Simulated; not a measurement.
# ScAl: a listed cell, distorted in several ways

How do energy, forces, pressure and gap of ScAl change under moves of single atoms, random distortions, further strains and shifts, distortions that keep the symmetry? Each case is one self-consistent run.

Computed with an electronic-structure code (DFT PBEsol, scalar-relativistic, plane waves, PAW, unless a step's input says otherwise).

**1. The structure to begin with**

It takes space group Pm-3m (No. 221, cubic). The conventional cell has a = 3.370 Å, b = 3.370 Å, c = 3.370 Å, α = 90.00°, β = 90.00°, γ = 90.00°. Sc (site symmetry m-3m) has 8 Al at 2.92 Å as nearest neighbours. Al (site symmetry m-3m) is surrounded by 8 Sc at 2.92 Å.

As a file:

```cif
data_structure
_symmetry_space_group_name_H-M 'Pm-3m'
_symmetry_Int_Tables_number 221
_cell_length_a 3.3703
_cell_length_b 3.3703
_cell_length_c 3.3703
_cell_angle_alpha 90.000
_cell_angle_beta 90.000
_cell_angle_gamma 90.000
_cell_volume 38.28
loop_
_atom_site_label
_atom_site_type_symbol
_atom_site_symmetry_multiplicity
_atom_site_Wyckoff_symbol
_atom_site_fract_x
_atom_site_fract_y
_atom_site_fract_z
_atom_site_occupancy
Sc1 Sc 1 b 0.50000 0.50000 0.50000 1
Al1 Al 1 a 0.00000 0.00000 0.00000 1
```

The structure comes from the Materials Project (structure only).

**2. A change within the space group**

The change: strain xx, yy, zz, yz, xz, xy = +0.4, +0.4, +0.4, +0.0, +0.0, +0.0 %.

Contents of input.yaml:

```yaml
crystal:
  lattice:
    - [3.3823474123, 0.0, 0.0]
    - [0.0, 3.3823474123, 0.0]
    - [0.0, 0.0, 3.3823474123]
  atoms:
    - { symbol: Sc, position: [0.5, 0.5, 0.5] }
    - { symbol: Al, position: [0.0, 0.0, 0.0] }
basis:
  ecutwfc: 420
kpoints:
  mp_grid: { grid: [12, 12, 12] }
hamiltonian:
  xc: pbesol
scf:
  occupations: { method: gaussian, width: 0.1 }
output:
  forces: true
  stress: true
  eigenvalues: true
  populations: true
```

Launch:

```sh
> dft run input.yaml --threads 1 --pin off --max-ram 1331MiB --backend cpu --events-out ev --progress --plain --runs-dir out
```

Standard output, shortened:

```text
Warning: RAYON_NUM_THREADS=1 ignored (pool sized by the plan → 1); use --threads N
[...]
Pseudopotentials: kind: paw
Pseudopotential: Sc, paw, valence charge 11, recommended cutoff 420 eV (normal), Sc.paw
Pseudopotential: Al, paw, valence charge 3, recommended cutoff 420 eV (normal), Al.paw
Functional definition: PBEsol
[...]
Crystal: 2 atoms, lattice volume = 38.695 Å³
Basis set: ecut = 420 eV, 739 PW (Γ), exchange–correlation on 48×48×48 points (8 copies of the dense FFT grid, shifted against one another)
Bands: 11, of which v1, the nominal top of the filled ones, is band 7 counted from 1 (6 counted from 0)
Symmetry: 48 space group operations
Space group: Pm-3m (ITA 221), of the structure as read, at distance tolerance 3.4e-5 Å
k-points: 84 of 1728
[...]
SCF iter   1: F=—  HF=-2636.843434 eV  |F-HF|=—  |Δ(HF+E_count)|=         —  Δρ=2.55e-3  dr2=3.69e-3  ethr=1.77e-3  ⟨swp⟩=5.0  Hψ=4891  notcnv=0
[...]
SCF iter   7: F=-2636.841761 eV  HF=-2636.841761 eV  |F-HF|=1.77e-9  |Δ(HF+E_count)|=   4.64e-8  Δρ=1.89e-6  dr2=1.93e-9  ethr=7.14e-10  ⟨swp⟩=3.8  Hψ=2845  notcnv=0
[...]
SCF converged after 7 iterations
Free energy (F): -2636.841761 eV
[...]
E sigma→0 (E₀):  -2636.839744 eV
Entropy (-TS):   -0.004033 eV (-2.017 meV/atom)
Fermi energy:    9.396604 eV
[...]
--- Forces (eV/Å), atoms counted from 1 ---
  atom   1  Sc     0.00000000     0.00000000    -0.00000000
  atom   2  Al    -0.00000000     0.00000000    -0.00000000
[...]
--- Stress (GPa, compression-positive) ---
       -2.558277       0.000000       0.000000
       -0.000000      -2.558277       0.000000
        0.000000       0.000000      -2.558277
  P = ⅓ Tr σ = -2.5583 GPa (-25.583 kbar)
--- Band table (eV; the first three rows and the last of 84) ---
  k-point 0: bands = ["-39.8483", "-18.5238", "-18.5238", "-18.5238", "1.0053", "8.7594", "8.7594", "12.0914", "12.0914", "12.0914", "13.0933"]
[...]
--- Löwdin populations: 2 sites ---
  site symbol       q [e]
     0     Sc     10.4557
     1     Al      3.4722
  spilling = 0.005152 (of n_electrons = 14.000000)
```

Run time: 2.9 s. Hardware: 1 thread of an Arm CPU, shared host; peak memory 0.32 GiB.

By site:

```csv
atom,Löwdin electrons
Sc1,10.46
Al2,3.47
```

**3. A change within the space group**

Against the listed cell: strain xx, yy, zz, yz, xz, xy = -1.4, -1.4, -1.4, +0.0, +0.0, +0.0 %.

Edit input.yaml of step 2 so:

```diff
@@ -2,5 +2,5 @@
   lattice:
-    - [3.3823474123, 0.0, 0.0]
-    - [0.0, 3.3823474123, 0.0]
-    - [0.0, 0.0, 3.3823474123]
+    - [3.3217148344, 0.0, 0.0]
+    - [0.0, 3.3217148344, 0.0]
+    - [0.0, 0.0, 3.3217148344]
   atoms:
@@ -20,2 +20 @@
   eigenvalues: true
-  populations: true
```

Launch:

```sh
> dft run input.yaml --threads 1 --pin off --max-ram 1331MiB --backend cpu --events-out ev --progress --plain --runs-dir out
```

Standard output, shortened:

```text
Warning: RAYON_NUM_THREADS=1 ignored (pool sized by the plan → 1); use --threads N
[...]
[... 4 set-up lines as earlier in the session ...]
[...]
Crystal: 2 atoms, lattice volume = 36.651 Å³
Basis set: ecut = 420 eV, 739 PW (Γ), exchange–correlation on 48×48×48 points (8 copies of the dense FFT grid, shifted against one another)
Bands: 11, of which v1, the nominal top of the filled ones, is band 7 counted from 1 (6 counted from 0)
[... 1 set-up line as earlier in the session ...]
Space group: Pm-3m (ITA 221), of the structure as read, at distance tolerance 3.3e-5 Å
k-points: 84 of 1728
[...]
SCF iter   1: F=—  HF=-2636.849775 eV  |F-HF|=—  |Δ(HF+E_count)|=         —  Δρ=2.54e-3  dr2=3.03e-3  ethr=1.77e-3  ⟨swp⟩=5.0  Hψ=4903  notcnv=0
[...]
SCF iter   6: F=-2636.848399 eV  HF=-2636.848399 eV  |F-HF|=1.18e-10  |Δ(HF+E_count)|=   3.40e-8  Δρ=1.75e-6  dr2=5.37e-10  ethr=6.95e-10  ⟨swp⟩=2.0  Hψ=2997  notcnv=0
[...]
SCF converged after 6 iterations
Free energy (F): -2636.848399 eV
[...]
E sigma→0 (E₀):  -2636.846755 eV
Entropy (-TS):   -0.003289 eV (-1.644 meV/atom)
Fermi energy:    10.017319 eV
[...]
--- Forces (eV/Å), atoms counted from 1 ---
  atom   1  Sc     0.00000000     0.00000000     0.00000000
  atom   2  Al    -0.00000000     0.00000000     0.00000000
[...]
--- Stress (GPa, compression-positive) ---
        1.742789      -0.000000       0.000000
        0.000000       1.742789       0.000000
        0.000000       0.000000       1.742789
  P = ⅓ Tr σ = 1.7428 GPa (17.428 kbar)
--- Band table (eV; the first three rows and the last of 84) ---
  k-point 0: bands = ["-39.0654", "-17.7411", "-17.7411", "-17.7411", "1.4210", "9.2920", "9.2920", "12.8798", "12.8798", "12.8798", "13.9506"]
[...]
```

Wall time 2.2 s (1 thread of an Arm CPU, shared host); peak memory 0.31 GiB.

**4. A distortion of lower symmetry**

Against the listed cell: strain xx, yy, zz, yz, xz, xy = +9.0, +3.0, +3.0, +1.9, -1.4, +1.4 %; atoms moved by 0.03 Å root mean square, at most 0.03 Å.

Contents of input.yaml:

```yaml
crystal:
  lattice:
    - [3.6723996447, 0.0486004321, -0.0486004321]
    - [0.0486004321, 3.4701787065, 0.0640029269]
    - [-0.0486004321, 0.0640029269, 3.4701787065]
  atoms:
    - { symbol: Sc, position: [0.5, 0.5062940674, 0.5062940674] }
    - { symbol: Al, position: [0.0, -0.0062940674, -0.0062940674] }
basis:
  ecutwfc: 420
kpoints:
  mp_grid: { grid: [10, 10, 10] }
hamiltonian:
  xc: pbesol
scf:
  occupations: { method: gaussian, width: 0.1 }
output:
  forces: true
  stress: true
  eigenvalues: true
```

Launch:

```sh
> dft run input.yaml --threads 1 --pin off --max-ram 1331MiB --backend cpu --events-out ev --progress --plain --runs-dir out
```

Standard output, shortened:

```text
Warning: RAYON_NUM_THREADS=1 ignored (pool sized by the plan → 1); use --threads N
[...]
[... 4 set-up lines as earlier in the session ...]
[...]
Crystal: 2 atoms, lattice volume = 44.192 Å³
Basis set: ecut = 420 eV, 861 PW (Γ), exchange–correlation on 50×48×48 points (8 copies of the dense FFT grid, shifted against one another)
Bands: 11, of which v1, the nominal top of the filled ones, is band 7 counted from 1 (6 counted from 0)
Symmetry: 2 space group operations
Space group: C2 (ITA 5), of the structure as read, at distance tolerance 3.5e-5 Å
k-points: 282 of 1000 (time reversal used)
[...]
SCF iter   1: F=—  HF=-2636.586920 eV  |F-HF|=—  |Δ(HF+E_count)|=         —  Δρ=3.14e-3  dr2=5.84e-3  ethr=1.77e-3  ⟨swp⟩=5.0  Hψ=16432  notcnv=0
[...]
SCF iter   6: F=-2636.584698 eV  HF=-2636.584698 eV  |F-HF|=9.65e-9  |Δ(HF+E_count)|=   2.21e-7  Δρ=5.35e-6  dr2=1.67e-8  ethr=7.14e-10  ⟨swp⟩=5.0  Hψ=13501  notcnv=0
[...]
SCF converged after 6 iterations
Free energy (F): -2636.584698 eV
[...]
E sigma→0 (E₀):  -2636.581878 eV
Entropy (-TS):   -0.005639 eV (-2.819 meV/atom)
Fermi energy:    7.967590 eV
[...]
--- Forces (eV/Å), atoms counted from 1 ---
  atom   1  Sc     0.00000000    -0.11067185    -0.11067185
  atom   2  Al     0.00000000     0.11066857     0.11066857
[...]
--- Stress (GPa, compression-positive) ---
       -9.760438      -1.633191       1.633191
       -1.633192      -9.205808      -2.195823
        1.633192      -2.195823      -9.205808
  P = ⅓ Tr σ = -9.3907 GPa (-93.907 kbar)
--- Band table (eV; the first three rows and the last of 282) ---
  k-point 0: bands = ["-41.6569", "-20.3564", "-20.3126", "-20.3097", "0.1007", "7.4539", "7.5774", "10.1353", "10.2336", "10.4295", "10.4411"]
[...]
```

It took 14 s on 1 thread of an Arm CPU, shared host; peak memory 0.45 GiB.

Sizes of the forces (eV/Å): Sc1 0.16, Al2 0.16.

**5. A change within a subgroup**

The change: strain xx, yy, zz, yz, xz, xy = +0.3, +0.3, +1.8, +0.0, +0.0, +0.0 %; atoms moved by 0.03 Å root mean square, at most 0.03 Å.

Contents of input.yaml:

```yaml
crystal:
  lattice:
    - [3.3812014937, 0.0, 0.0]
    - [0.0, 3.3812014937, 0.0]
    - [0.0, 0.0, 3.4317567282]
  atoms:
    - { symbol: Sc, position: [0.5, 0.5, 0.5089011554] }
    - { symbol: Al, position: [0.0, 0.0, -0.0089011554] }
basis:
  ecutwfc: 420
kpoints:
  mp_grid: { grid: [12, 12, 12] }
hamiltonian:
  xc: pbesol
scf:
  occupations: { method: gaussian, width: 0.1 }
output:
  forces: true
  stress: true
  eigenvalues: true
  populations: true
```

Launch:

```sh
> dft run input.yaml --threads 1 --pin off --max-ram 1331MiB --backend cpu --events-out ev --progress --plain --runs-dir out
```

Standard output, shortened:

```text
Warning: RAYON_NUM_THREADS=1 ignored (pool sized by the plan → 1); use --threads N
[...]
[... 4 set-up lines as earlier in the session ...]
[...]
Crystal: 2 atoms, lattice volume = 39.234 Å³
Basis set: ecut = 420 eV, 747 PW (Γ), exchange–correlation on 48×48×48 points (8 copies of the dense FFT grid, shifted against one another)
Bands: 11, of which v1, the nominal top of the filled ones, is band 7 counted from 1 (6 counted from 0)
Symmetry: 8 space group operations
Space group: P4mm (ITA 99), of the structure as read, at distance tolerance 3.4e-5 Å
k-points: 196 of 1728 (time reversal used)
[...]
SCF iter   6: F=-2636.822937 eV  HF=-2636.822938 eV  |F-HF|=8.88e-8  |Δ(HF+E_count)|=   6.34e-7  Δρ=1.31e-5  dr2=9.91e-8  ethr=7.14e-10  ⟨swp⟩=2.6  Hψ=7774  notcnv=0
[...]
SCF converged after 6 iterations
Free energy (F): -2636.822937 eV
[...]
E sigma→0 (E₀):  -2636.820843 eV
Entropy (-TS):   -0.004189 eV (-2.095 meV/atom)
Fermi energy:    9.240975 eV
[...]
--- Forces (eV/Å), atoms counted from 1 ---
  atom   1  Sc     0.00000000     0.00000000    -0.27180403
  atom   2  Al    -0.00000000     0.00000000     0.27178840
[...]
--- Stress (GPa, compression-positive) ---
       -3.297115       0.000000      -0.000000
        0.000000      -3.297115       0.000000
       -0.000000       0.000000      -3.607698
  P = ⅓ Tr σ = -3.4006 GPa (-34.006 kbar)
--- Band table (eV; the first three rows and the last of 196) ---
  k-point 0: bands = ["-40.0436", "-18.7301", "-18.7134", "-18.7134", "0.9044", "8.6023", "8.6410", "11.8653", "11.8653", "11.9410", "12.6693"]
[...]
--- Löwdin populations: 2 sites ---
  site symbol       q [e]
     0     Sc     10.4464
     1     Al      3.4812
  spilling = 0.005173 (of n_electrons = 14.000000)
```

Run time: 11 s. Hardware: 1 thread of an Arm CPU, shared host; peak memory 0.37 GiB.

Site by site:

```csv
atom,Löwdin electrons
Sc1,10.45
Al2,3.48
```

[end of part 1 of 2]
